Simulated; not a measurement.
**Diffusion barrier of H in TiO2**

How high is the barrier in TiO2 when interstitial H hops to an equivalent place? Supercell of 36 sites with charge +1; relaxed ends, then a climbing-image band.

Program: an electronic-structure code. Level of theory: DFT PBE, scalar-relativistic, plane waves, PAW. These are calculated values, not measurements.

**Measured values to compare with.**

From “Phonon quarticity induced by changes in phonon-tracked hybridization during lattice expansion and its stabilization of rutile TiO2”, 2015, arxiv:1502.04667, for a powder of TiO2 at 300 K: lattice constant a 4.592 Å; lattice constant c 2.958 Å.

The runs below are set against these values where they give the same quantity.

## 1. Starting point

The structure is tetragonal, space group P4_2/mnm (No. 136). Conventional cell: a = 4.600 Å, b = 4.600 Å, c = 2.959 Å, α = 90.00°, β = 90.00°, γ = 90.00°. Ti (site symmetry mmm) is surrounded by 6 O at 1.95 to 1.98 Å. Around O (site symmetry m2m) lie 3 Ti at 1.95 to 1.98 Å.

As a file:

```xyz
6
Lattice="4.5998 0.0000 0.0000 0.0000 4.5998 0.0000 0.0000 0.0000 2.9592" Properties=species:S:1:pos:R:3 pbc="T T T"
Ti    2.2999    2.2999    0.0000
Ti    0.0000    0.0000    1.4796
O     3.2000    3.2000    1.4796
O     3.6997    0.9001    0.0000
O     0.9001    3.6997    0.0000
O     1.3998    1.3998    1.4796
```

The structure comes from the Materials Project (structure only).

## 2. Probe: one point at the start

The input, input.yaml:

```yaml
crystal:
  lattice:
    - [4.59983732, 0.0, 0.0]
    - [0.0, 4.59983732, 0.0]
    - [0.0, 0.0, 2.95921356]
  atoms:
    - { symbol: Ti, position: [0.5, 0.5, 0.0] }
    - { symbol: Ti, position: [0.0, 0.0, 0.5] }
    - { symbol: O, position: [0.69567868, 0.69567868, 0.5] }
    - { symbol: O, position: [0.80432132, 0.19567868, 0.0] }
    - { symbol: O, position: [0.19567868, 0.80432132, 0.0] }
    - { symbol: O, position: [0.30432132, 0.30432132, 0.5] }
basis:
  ecutwfc: 420
kpoints:
  mp_grid: { grid: [4, 4, 6] }
hamiltonian:
  xc: pbe
scf:
  occupations: { method: gaussian, width: 0.1 }
output:
  forces: true
  stress: true
  eigenvalues: true
```

Started as:

```bash
dft run input.yaml --threads 8 --pin off --max-ram 20480MiB --backend cpu --events-out ev --progress --plain --runs-dir out
```

Log, shortened:

```text
Warning: RAYON_NUM_THREADS=8 ignored (pool sized by the plan → 8); use --threads N
[...]
Pseudopotentials: kind: paw
Pseudopotential: Ti, paw, valence charge 12, recommended cutoff 420 eV (normal), Ti.paw
Pseudopotential: O, paw, valence charge 6, recommended cutoff 420 eV (normal), O.paw
Functional definition: PBE
[...]
Crystal: 6 atoms, lattice volume = 62.613 Å³
Basis set: ecut = 420 eV, 1217 PW (Γ), exchange–correlation on 64×64×40 points (8 copies of the dense FFT grid, shifted against one another)
Bands: 30, of which v1, the nominal top of the filled ones, is band 24 counted from 1 (23 counted from 0)
Symmetry: 16 space group operations
Space group: P42/mnm (ITA 136), of the structure as read, at distance tolerance 4.0e-5 Å
[...]
SCF converged after 6 iterations
Free energy (F): -7277.287024 eV
[...]
E sigma→0 (E₀):  -7277.287024 eV
Fermi energy:    10.032282 eV
[...]
--- Forces (eV/Å), atoms counted from 1 ---
  atom   1  Ti    -0.00000000     0.00000000    -0.00000000
  atom   2  Ti     0.00000000    -0.00000000     0.00000000
  atom   3  O     -0.00297574    -0.00297574     0.00000000
  atom   4  O      0.00297574    -0.00297574    -0.00000000
  atom   5  O     -0.00297574     0.00297574     0.00000000
  atom   6  O      0.00297574     0.00297574    -0.00000000
[...]
--- Stress (GPa, compression-positive) ---
        4.516056       0.000000       0.000000
        0.000000       4.516056       0.000000
        0.000000       0.000000       3.729792
  P = ⅓ Tr σ = 4.2540 GPa (42.540 kbar)
--- Band table (eV; the first three rows and the last of 24) ---
[...]
```

Run time: 0.38 s. Hardware: 8 threads of Intel Xeon Platinum 8488C (Sapphire Rapids), shared host; peak memory 0.45 GiB.

Read-out: pressure 4.3 GPa, largest force 0.00 eV/Å, gap on this mesh 1.86 eV. The gap decides the next run's mesh: 6×6×10 points and a smearing of 0.02 eV.

## 3. Relaxing cell and atoms

Changes to input.yaml since step 2:

```diff
@@ -15,3 +15,3 @@
 kpoints:
-  mp_grid: { grid: [4, 4, 6] }
+  mp_grid: { grid: [6, 6, 10] }
 hamiltonian:
@@ -19,3 +19,3 @@
 scf:
-  occupations: { method: gaussian, width: 0.1 }
+  occupations: { method: gaussian, width: 0.02 }
 output:
@@ -24 +24,10 @@
   eigenvalues: true
+  write_density: true
+  write_potential: true
+  elf: true
+  volumetric_format: npy
+relax:
+  adjacent_minimum: "off"
+  f_tol: 0.005
+  max_steps: 80
+  cell: { stress_tol: 0.05 }
```

Started as:

```bash
dft run input.yaml --threads 8 --pin off --max-ram 20480MiB --backend cpu --events-out ev --progress --plain --runs-dir out
```

Log:

```text
Warning: RAYON_NUM_THREADS=8 ignored (pool sized by the plan → 8); use --threads N
Engine: dft, x86_64-unknown-linux-gnu
[... 4 set-up lines as earlier in the session ...]
  parameter kappa = 0.804
  parameter beta = 0.06672455060314922
  exchange = pbe_x(kappa = kappa, mu = beta*pi^2/3)
  correlation = pbe_c(beta = beta)
Crystal: 6 atoms, lattice volume = 62.613 Å³
Basis set: ecut = 420 eV, 1217 PW (Γ), exchange–correlation on 64×64×40 points (8 copies of the dense FFT grid, shifted against one another)
Bands: 30, of which v1, the nominal top of the filled ones, is band 24 counted from 1 (23 counted from 0)
[... 2 set-up lines as earlier in the session ...]
k-points: 60 of 360
Non-local potential: Ti, projectors of the file, l = 0: 3, l = 1: 2, l = 2: 3, l = 3: 1
Non-local potential: O, projectors of the file, l = 0: 2, l = 1: 2, l = 2: 1
PAW form: soft (Blöchl's): semilocal exchange-correlation on the pseudo side does not see the compensation charge
PAW one-centre angular grid: Ti, 590 points (default); XC on 64 Gauss nodes
PAW one-centre angular grid: O, 110 points (default); XC on 64 Gauss nodes
Initial density: superposition of atomic densities (neutral atoms: chi_scale 0, normalization atom), corrected by the library's trained network
Initial wavefunctions: pseudopotential atomic-orbital guess
Functional: x = pbe(κ = 0.804, μ = 0.2195149727645171), c = pbe(β = 0.06672455060314922)
SCF iter   1: F=—  HF=-7277.286462 eV  |F-HF|=—  |Δ(HF+E_count)|=         —  Δρ=2.14e-3  dr2=1.76e-3  ethr=1.77e-3  ⟨swp⟩=5.7  Hψ=7382  notcnv=0
preconditioner: auto → Resta (q_TF=auto, 2.610 Å⁻¹)  ε∞=9.0  [insulator: Δε(μ)=1.845 eV  Ē_g=9.401 eV  σ=0.020 eV  W_gap=1.00  n_scr=18 (ndim 8)  ℏωp=26.5 eV  f_vac=0.019  D(μ)=0.00/eV (n_scr^D=0)  ε∞_Penn≈9.0]
SCF iter   2: F=—  HF=-7277.287187 eV  |F-HF|=—  |Δ(HF+E_count)|=   7.24e-4  Δρ=1.29e-3  dr2=5.48e-4  ethr=3.67e-6  ⟨swp⟩=2.5  Hψ=3556  notcnv=0  defer=86
SCF iter   3: F=—  HF=-7277.287428 eV  |F-HF|=—  |Δ(HF+E_count)|=   2.42e-4  Δρ=6.36e-4  dr2=1.44e-4  ethr=1.14e-6  ⟨swp⟩=2.0  Hψ=2693  notcnv=0  defer=86
SCF iter   4: F=—  HF=-7277.287572 eV  |F-HF|=—  |Δ(HF+E_count)|=   1.44e-4  Δρ=2.32e-4  dr2=2.43e-5  ethr=3.01e-7  ⟨swp⟩=2.6  Hψ=2689  notcnv=0  defer=86
SCF iter   5: F=—  HF=-7277.287598 eV  |F-HF|=—  |Δ(HF+E_count)|=   2.63e-5  Δρ=4.68e-5  dr2=1.41e-6  ethr=5.07e-8  ⟨swp⟩=2.1  Hψ=2502  notcnv=0  defer=86
SCF iter   6: F=-7277.287599 eV  HF=-7277.287599 eV  |F-HF|=2.62e-8  |Δ(HF+E_count)|=   6.53e-7  Δρ=7.91e-6  dr2=6.24e-8  ethr=2.08e-10  ⟨swp⟩=9.2  Hψ=12027  notcnv=0
SCF 1 converged in 6 iterations: F = -7277.287599 eV  dr2 = 6.24e-8
relax step   1: F+E_penalty+E_count = -7277.28759869 eV  Δ(F+E_penalty+E_count) = +0.000e0 eV  max|allowed force component| = 2.889e-3 eV/Å  Δτ_max = 0.0000 Å  P = +4.246 GPa  Ω = 62.613 Å³  (6 SCF iters, dr2 threshold 1.00e-7 eV, accepted)
Crystal: 6 atoms, lattice volume = 63.448 Å³
Basis set: ecut = 420 eV, 1241 PW (Γ), exchange–correlation on 64×64×40 points (8 copies of the dense FFT grid, shifted against one another)
Initial density: handed on by an earlier stage of this run
Initial wavefunctions: those handed on with the density
iter 1 solved again at ethr=8.34e-6 eV; its pass at ethr=3.10e-3 eV (dr2=4.00e-3 eV) is discarded
SCF iter   1: F=—  HF=-7277.299148 eV  |F-HF|=—  |Δ(HF+E_count)|=         —  Δρ=2.78e-3  dr2=4.22e-3  ethr=8.34e-6  ⟨swp⟩=1.0  Hψ=9679  notcnv=0
preconditioner: auto → Resta (q_TF=auto, 2.604 Å⁻¹)  ε∞=9.0  [insulator: Δε(μ)=1.817 eV  Ē_g=9.320 eV  σ=0.020 eV  W_gap=1.00  n_scr=18 (ndim 8)  ℏωp=26.4 eV  f_vac=0.025  D(μ)=0.00/eV (n_scr^D=0)  ε∞_Penn≈9.0]
SCF iter   2: F=—  HF=-7277.298474 eV  |F-HF|=—  |Δ(HF+E_count)|=   6.74e-4  Δρ=1.42e-3  dr2=1.34e-3  ethr=8.34e-6  ⟨swp⟩=2.0  Hψ=3120  notcnv=0
SCF iter   3: F=—  HF=-7277.298292 eV  |F-HF|=—  |Δ(HF+E_count)|=   1.82e-4  Δρ=5.18e-4  dr2=2.07e-4  ethr=2.79e-6  ⟨swp⟩=2.0  Hψ=2847  notcnv=0
SCF iter   4: F=—  HF=-7277.298326 eV  |F-HF|=—  |Δ(HF+E_count)|=   3.41e-5  Δρ=1.64e-4  dr2=2.41e-5  ethr=4.30e-7  ⟨swp⟩=2.5  Hψ=2726  notcnv=0
SCF iter   5: F=—  HF=-7277.298335 eV  |F-HF|=—  |Δ(HF+E_count)|=   8.88e-6  Δρ=3.45e-5  dr2=8.42e-7  ethr=5.03e-8  ⟨swp⟩=2.0  Hψ=2634  notcnv=0
SCF iter   6: F=-7277.298336 eV  HF=-7277.298336 eV  |F-HF|=2.42e-8  |Δ(HF+E_count)|=   9.73e-7  Δρ=7.97e-6  dr2=5.26e-8  ethr=1.25e-9  ⟨swp⟩=9.1  Hψ=12046  notcnv=0
SCF 2 converged in 6 iterations: F = -7277.298336 eV  dr2 = 5.26e-8
relax step   2: F+E_penalty+E_count = -7277.29833595 eV  Δ(F+E_penalty+E_count) = -1.074e-2 eV  max|allowed force component| = 4.904e-2 eV/Å  Δτ_max = 0.0002 Å  P = +1.116 GPa  Ω = 63.448 Å³  energy of the carried Pulay correction = -3.823e-3 eV  (6 SCF iters, dr2 threshold 6.00e-7 eV, accepted)
Crystal: 6 atoms, lattice volume = 63.810 Å³
iter 1 solved again at ethr=1.72e-6 eV; its pass at ethr=3.10e-3 eV (dr2=8.26e-4 eV) is discarded
SCF iter   1: F=—  HF=-7277.298703 eV  |F-HF|=—  |Δ(HF+E_count)|=         —  Δρ=1.16e-3  dr2=7.48e-4  ethr=1.72e-6  ⟨swp⟩=2.3  Hψ=9663  notcnv=0
preconditioner: auto → Resta (q_TF=auto, 2.602 Å⁻¹)  ε∞=9.0  [insulator: Δε(μ)=1.834 eV  Ē_g=9.297 eV  σ=0.020 eV  W_gap=1.00  n_scr=18 (ndim 8)  ℏωp=26.3 eV  f_vac=0.025  D(μ)=0.00/eV (n_scr^D=0)  ε∞_Penn≈9.0]
SCF iter   2: F=—  HF=-7277.298589 eV  |F-HF|=—  |Δ(HF+E_count)|=   1.14e-4  Δρ=6.12e-4  dr2=2.37e-4  ethr=1.56e-6  ⟨swp⟩=2.0  Hψ=2760  notcnv=0
SCF iter   3: F=—  HF=-7277.298600 eV  |F-HF|=—  |Δ(HF+E_count)|=   1.08e-5  Δρ=2.54e-4  dr2=4.15e-5  ethr=4.93e-7  ⟨swp⟩=2.1  Hψ=2300  notcnv=0
SCF iter   4: F=—  HF=-7277.298599 eV  |F-HF|=—  |Δ(HF+E_count)|=   1.08e-6  Δρ=7.43e-5  dr2=3.86e-6  ethr=8.64e-8  ⟨swp⟩=2.8  Hψ=2868  notcnv=0
SCF iter   5: F=-7277.298601 eV  HF=-7277.298600 eV  |F-HF|=1.95e-7  |Δ(HF+E_count)|=   1.61e-6  Δρ=1.62e-5  dr2=2.00e-7  ethr=1.25e-9  ⟨swp⟩=6.1  Hψ=11287  notcnv=0
SCF 3 converged in 5 iterations: F = -7277.298601 eV  dr2 = 2.00e-7
relax step   3: F+E_penalty+E_count = -7277.29860063 eV  Δ(F+E_penalty+E_count) = -2.647e-4 eV  max|allowed force component| = 2.759e-2 eV/Å  Δτ_max = 0.0030 Å  P = -0.081 GPa  Ω = 63.810 Å³  energy of the carried Pulay correction = -5.462e-3 eV  (5 SCF iters, dr2 threshold 6.00e-7 eV, accepted)
[... 8 lines left out ...]
relax step   4: F+E_penalty+E_count = -7277.29875994 eV  Δ(F+E_penalty+E_count) = -1.593e-4 eV  max|allowed force component| = 5.496e-3 eV/Å  Δτ_max = 0.0018 Å  P = -0.059 GPa  Ω = 63.843 Å³  energy of the carried Pulay correction = -5.614e-3 eV  (4 SCF iters, dr2 threshold 5.95e-7 eV, accepted)
[... 8 lines left out ...]
relax step   5: F+E_penalty+E_count = -7277.29881404 eV  Δ(F+E_penalty+E_count) = -5.410e-5 eV  max|allowed force component| = 1.703e-3 eV/Å  Δτ_max = 0.0003 Å  P = +0.005 GPa  Ω = 63.841 Å³  energy of the carried Pulay correction = -5.610e-3 eV  (4 SCF iters, dr2 threshold 1.70e-7 eV, accepted)
[... 11 lines left out ...]
relax step   6: F+E_penalty+E_count = -7277.30522905 eV  Δ(F+E_penalty+E_count) = -6.415e-3 eV  max|allowed force component| = 1.588e-3 eV/Å  Δτ_max = 0.0000 Å  P = +0.182 GPa  Ω = 63.841 Å³  stress off target by 2.19e-1 GPa  SCF on the basis re-selected at this cell (its energy is not comparable with the rows above)  (7 SCF iters)
[... 10 lines left out ...]
relax step   7: F+E_penalty+E_count = -7277.30499683 eV  Δ(F+E_penalty+E_count) = +2.322e-4 eV  max|allowed force component| = 5.835e-6 eV/Å  Δτ_max = 0.0004 Å  P = +0.006 GPa  Ω = 63.902 Å³  energy of the carried Pulay correction = -2.792e-4 eV  (5 SCF iters, dr2 threshold 1.19e-7 eV, accepted)
iter 1 solved again at ethr=1.01e-8 eV; its pass at ethr=3.10e-3 eV (dr2=4.84e-6 eV) is discarded
SCF iter   1: F=—  HF=-7277.305201 eV  |F-HF|=—  |Δ(HF+E_count)|=         —  Δρ=8.37e-6  dr2=1.01e-8  ethr=1.01e-8  ⟨swp⟩=3.1  Hψ=12268  notcnv=0
preconditioner: auto → Resta (q_TF=auto, 2.601 Å⁻¹)  ε∞=9.0  [insulator: Δε(μ)=1.860 eV  Ē_g=9.304 eV  σ=0.020 eV  W_gap=1.00  n_scr=18 (ndim 8)  ℏωp=26.3 eV  f_vac=0.024  D(μ)=0.00/eV (n_scr^D=0)  ε∞_Penn≈9.0]
SCF iter   2: F=—  HF=-7277.305230 eV  |F-HF|=—  |Δ(HF+E_count)|=   2.90e-5  Δρ=4.81e-6  dr2=5.43e-9  ethr=2.10e-11  ⟨swp⟩=2.4  Hψ=3284  notcnv=0
SCF iter   3: F=—  HF=-7277.305230 eV  |F-HF|=—  |Δ(HF+E_count)|=   5.24e-9  Δρ=2.17e-6  dr2=2.00e-9  ethr=1.13e-11  ⟨swp⟩=2.4  Hψ=2502  notcnv=0
SCF iter   4: F=—  HF=-7277.305230 eV  |F-HF|=—  |Δ(HF+E_count)|=   1.59e-9  Δρ=1.11e-6  dr2=6.44e-10  ethr=4.16e-12  ⟨swp⟩=2.2  Hψ=2769  notcnv=0
SCF iter   5: F=—  HF=-7277.305230 eV  |F-HF|=—  |Δ(HF+E_count)|=  7.73e-11  Δρ=3.54e-7  dr2=8.33e-11  ethr=1.34e-12  ⟨swp⟩=2.0  Hψ=2663  notcnv=0
SCF iter   6: F=-7277.305230 eV  HF=-7277.305230 eV  |F-HF|=4.55e-12  |Δ(HF+E_count)|=  3.55e-11  Δρ=1.15e-7  dr2=6.19e-12  ethr=1.00e-12  ⟨swp⟩=5.3  Hψ=7341  notcnv=0
SCF 8 converged in 6 iterations: F = -7277.305230 eV  dr2 = 6.19e-12
relax step   8: F+E_penalty+E_count = -7277.30522955 eV  Δ(F+E_penalty+E_count) = -2.327e-4 eV  max|allowed force component| = 1.531e-5 eV/Å  Δτ_max = 0.0000 Å  P = +0.009 GPa  Ω = 63.902 Å³  stress off target by 1.30e-2 GPa  SCF on the basis re-selected at this cell (its energy is not comparable with the rows above)  (6 SCF iters)
basis re-selected at this cell: Δ(F+E_penalty+E_count) = -2.327e-4 eV, ΔP = +0.003 GPa vs the last step (what re-selecting the basis moved, of the pressure what is left beyond the Pulay correction that the steps carried, after the strain that the cell walked since its last selection, with what the two solves' SCF thresholds leave and, on support functions, any second-order correction that the steps lacked; it is no measure of the basis error at this ecutwfc). This SCF's stress stands 1.30e-2 GPa from its target on what of the cell is left free (relax.cell.stress_tol is 5.00e-2 GPa) and its largest allowed force component is 1.53e-5 eV/Å (relax.f_tol is 5.00e-3 eV/Å): within both
SCF converged after 6 iterations
Free energy (F): -7277.305230 eV
Harris-Foulkes:  -7277.305230 eV  (|F-HF|=4.55e-12)
Internal energy: -7277.305230 eV  (E = F + TS)
E sigma→0 (E₀):  -7277.305230 eV
Fermi energy:    9.691069 eV
--- Per-component energies (eV) ---
  E_band       = -406.872185
  E_kinetic    = 1244.037436
  E_local      = -3130.435862  (includes V_loc(G=0)·N_el)
  E_nonlocal   = 196.261203
  E_hartree    = 1190.703493
  E_xc         = -492.100201
  E_vxc        = -623.172509  (∫ρ·V_xc dr)
  E_paw        = -2721.453306  (= ΣΔE_a)
  E_vpaw       = -474.979783  (= ΣTr[D̂ρ^β])
  E_aug_tail   = 0.010243  (compensation charges beyond the density's cutoff)
  E_ewald      = -3564.328236
  E_smearing   = -0.000000  (= −TS)
  E_closure    = 0.000000  (closes the sum)
  Σ components = -7277.305230   (vs F -7277.305230, Δ=0.00e0)
--- Forces (eV/Å), atoms counted from 1 ---
  atom   1  Ti    -0.00000000     0.00000000     0.00000000
  atom   2  Ti     0.00000000     0.00000000     0.00000000
  atom   3  O     -0.00001531    -0.00001531     0.00000000
  atom   4  O      0.00001531    -0.00001531    -0.00000000
  atom   5  O     -0.00001531     0.00001531     0.00000000
  atom   6  O      0.00001531     0.00001531    -0.00000000
  max |Σ_I F_I| component: 1.19e-18 eV/Å
--- Stress (GPa, compression-positive) ---
        0.012980       0.000000       0.000000
        0.000000       0.012980       0.000000
        0.000000       0.000000       0.002199
  P = ⅓ Tr σ = 0.0094 GPa (0.094 kbar)
--- Band table (eV; the first three rows and the last of 60) ---
  k-point 0: bands = ["-48.1378", "-48.1230", "-24.4355", "-24.4355", "-24.2843", "-24.2843", "-24.2429", "-24.2125", "-9.3141", "-8.1844", "-7.4967", "-7.4967", "3.1222", "3.5573", "4.0268", "5.0559", "5.0559", "6.2577", "6.2577", "6.8792", "8.1002", "8.3344", "8.3344", "8.7613", "10.6209", "10.9056", "11.1739", "11.2498", "11.2498", "13.0011"]
  k-point 1: bands = ["-48.1338", "-48.1197", "-24.4248", "-24.4248", "-24.2848", "-24.2823", "-24.2823", "-24.2564", "-9.2121", "-8.1260", "-7.5438", "-7.5438", "3.2669", "3.6669", "4.1404", "4.9292", "4.9292", "6.4736", "6.4736", "6.5729", "7.6809", "8.1375", "8.1375", "8.7240", "10.8693", "11.0029", "11.1016", "11.3742", "11.3742", "13.1546"]
  k-point 2: bands = ["-48.1229", "-48.1109", "-24.3961", "-24.3961", "-24.3928", "-24.3699", "-24.2776", "-24.2776", "-8.9336", "-7.9821", "-7.6668", "-7.6668", "3.6617", "3.9560", "4.4755", "4.7773", "4.7773", "5.8890", "6.8130", "6.8589", "6.8589", "7.6345", "7.6345", "8.5434", "10.9796", "11.1897", "11.3358", "11.6763", "11.6763", "12.9291"]
  k-point 59: bands = ["-48.0911", "-48.0911", "-24.6611", "-24.6611", "-24.3011", "-24.3011", "-24.2874", "-24.2874", "-8.0710", "-8.0710", "-7.7862", "-7.7862", "4.2018", "4.2018", "4.3034", "4.3034", "5.3276", "5.3276", "6.0560", "6.0560", "7.5534", "7.5534", "8.0952", "8.0952", "11.3171", "11.3171", "11.9310", "11.9310", "11.9664", "11.9664"]
--- Relaxed structure (6 steps of the walk, 6 accepted, 2 SCFs on fresh bases) ---
  F+E_penalty+E_count = -7277.30522955 eV   max|allowed force component| = 1.531e-5 eV/Å   (the final SCF, on the basis selected at the relaxed cell)
  cell:  # Å, volume = 63.9022 Å³
    - [4.64331754225168, -8.366178788754683e-35, -1.8126546090247566e-34]
    - [2.788726262918227e-35, 4.64331754225168, -1.6732357577509366e-34]
    - [-1.1661391597463606e-34, -1.0764428389422795e-34, 2.9638680068802286]
  atoms:
    - { symbol: Ti, position: [0.49999999999999994, 0.49999999999999994, 1.5667388911937269e-35] }
    - { symbol: Ti, position: [9.821019174700764e-22, -3.142726135904603e-20, 0.5] }
    - { symbol: O, position: [0.694871449296112, 0.694871449296112, 0.5] }
    - { symbol: O, position: [0.8051285507038879, 0.1948714492961119, 2.4582792460541293e-37] }
    - { symbol: O, position: [0.1948714492961119, 0.8051285507038879, -2.416040703443362e-35] }
    - { symbol: O, position: [0.305128550703888, 0.305128550703888, 0.5] }
```

Wall time 5.9 s (8 threads of Intel Xeon Platinum 8488C (Sapphire Rapids), shared host); peak memory 0.57 GiB.

Relaxation path:

```csv
step,energy from step 1 (eV/cell),largest force component (eV/Å),pressure (GPa),volume (Å³)
1,0.0000,0.0029,4.25,62.61
2,-0.0107,0.0490,1.12,63.45
3,-0.0110,0.0276,-0.08,63.81
4,-0.0112,0.0055,-0.06,63.84
5,-0.0112,0.0017,0.01,63.84
6,-0.0176,0.0016,0.18,63.84
7,-0.0174,0.0000,0.01,63.90
8,-0.0176,0.0000,0.01,63.90
```

Step 1 is the start. Steps 6, 8 each repeat the geometry before them on a plane-wave basis chosen anew, so the energy can jump there without any move.

|  | before | after | change |
| --- | --- | --- | --- |
| a (Å) | 4.600 | 4.643 | +0.9 % |
| b (Å) | 4.600 | 4.643 | +0.9 % |
| c (Å) | 2.959 | 2.964 | +0.2 % |
| volume (Å³/atom) | 10.44 | 10.65 | +2.1 % |
| shortest distance (Å) | 1.952 | 1.958 | +0.3 % |
| space group (0.01 Å) | P4_2/mnm | P4_2/mnm | same |

Forces and stress were held to the start's 16 operations: a distortion of lower symmetry was not tested.

Density in a lattice plane of the grid's cell (edges 4.64 and 4.64 Å, at 0.000 of the third edge), which holds Ti and O.

Values in e/Å³, 12 rows by 12 columns:
```
 0.34  1.10  2.65  2.11  0.61  0.14  0.04  0.04  0.06  0.10  0.13  0.15
 0.49  2.65  6.94  6.00  1.44  0.26  0.08  0.05  0.06  0.06  0.07  0.13
 0.39  2.11  6.00  5.02  1.33  0.32  0.15  0.11  0.10  0.08  0.06  0.10
 0.17  0.61  1.44  1.33  0.69  0.75  1.13  0.58  0.19  0.10  0.06  0.06
 0.06  0.14  0.26  0.32  0.75  4.51  7.41  4.36  0.58  0.11  0.05  0.04
 0.03  0.04  0.08  0.15  1.13  7.41 10.00  7.41  1.13  0.15  0.08  0.04
 0.06  0.04  0.05  0.11  0.58  4.36  7.41  4.51  0.75  0.32  0.26  0.14
 0.17  0.06  0.06  0.10  0.19  0.58  1.13  0.75  0.69  1.33  1.44  0.61
 0.39  0.10  0.06  0.08  0.10  0.11  0.15  0.32  1.33  5.02  6.00  2.11
 0.49  0.13  0.07  0.06  0.06  0.05  0.08  0.26  1.44  6.00  6.94  2.65
 0.34  0.15  0.13  0.10  0.06  0.04  0.04  0.14  0.61  2.11  2.65  1.10
 0.24  0.34  0.49  0.39  0.17  0.06  0.03  0.06  0.17  0.39  0.49  0.34
```
Columns run along the first of these edges and rows up along the second, over one cell in 12 and 12 even steps from the bottom left corner. Atoms in the plane (fractional): Ti at (0.50, 0.50), O at (0.81, 0.19), O at (0.19, 0.81).

ELF in the same plane.

Ten even steps from '0' (0.00) to '9' (0.83):
```
257999998530000012343211
589988999851000000011112
799855799862000000000013
899743699952000000000014
799976899731000000000014
689999997311110000000002
468999963245654200000001
135777522577677520000000
012332114773136740000000
000000014750005741000000
000000004763137741123321
100000002577677522577753
410000000245654236999986
620000000001111379999998
741000000000013799867999
841000000000025999634799
731000000000026899755899
521111000000015899988998
211234321000003589999975
124678764200000246787642
```
Columns run along the first of these edges and rows up along the second, over one cell in 24 and 20 even steps from the bottom left corner. Atoms in the plane (fractional): Ti at (0.50, 0.50), O at (0.81, 0.19), O at (0.19, 0.81).

Both are smooth fields of the valence electrons: close to the nuclei they are not physical.

The highest ELF values outside the cores: 0.83 in the shell around O, 0.6 Å from O.

(Continued in part 2 of 3.)
